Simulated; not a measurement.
# S in [Ne] 3s2 3p4: an all-electron calculation

Wanted: eigenvalues, radial structure and energy terms of neutral sulfur.

The numbers are computed with a radial shooting solver on a logarithmic mesh, Libxc functionals (non-relativistic Kohn-Sham, revPBE, spin-polarised, spherical densities, point nucleus; open shells are filled with parallel spins first), except any that are marked as measured or tabulated.

**1. Starting point**

| Item | Value |
| --- | --- |
| element | sulfur (Z = 16) |
| charge | 0 |
| electrons | 16 |
| configuration | [Ne] 3s2 3p4 |

Outer shells as boxes (Hund's rule):

S
```
[Ne] core
3s [↑↓]
3p [↑↓][↑ ][↑ ]
```

**2. The run**

Settings of this run:

```text
Z 16
configuration [Ne] 3s2 3p4
relativity non-relativistic
functional pbe_r,pbe
spin polarised
nucleus point
```

On the command line:

```bash
python run_ks.py task.json out
```

The same process makes all the runs of this session.

**Question.** What will this run give?

As calculated:

| quantity | value |
| --- | --- |
| total energy | -398.04781 hartree |
| exchange-correlation share of it | 6.41 % |
| −T/E | 0.9987 |
| highest occupied level | 3p down, -5.940 eV |
| most extended occupied level | 3p down, <r> = 2.12 bohr |
| radius at density 0.001 e/bohr³ | 4.06 bohr |
| maxima of the radial density | 3 |
| ionisation energy, NIST | 10.360 (exp.) eV |

The radial density shows 3 maxima for 3 occupied principal shells. −T/E = 0.9987, near the virial value of 1. The top level binds by 5.940 eV, 57 % of the NIST ionisation energy of 10.360 eV; the potential of a semilocal functional falls off too fast, so its top eigenvalue is too shallow. Open shells are spherical and high-spin; term and fine-structure splittings are not resolved.

**Sources of the measured values.**

From NIST: ionisation energy of S 10.36 eV.

Cost: the run behind this took 0.1 s on one thread of Arm Neoverse V2. The host was shared with other jobs, which can slow a run.
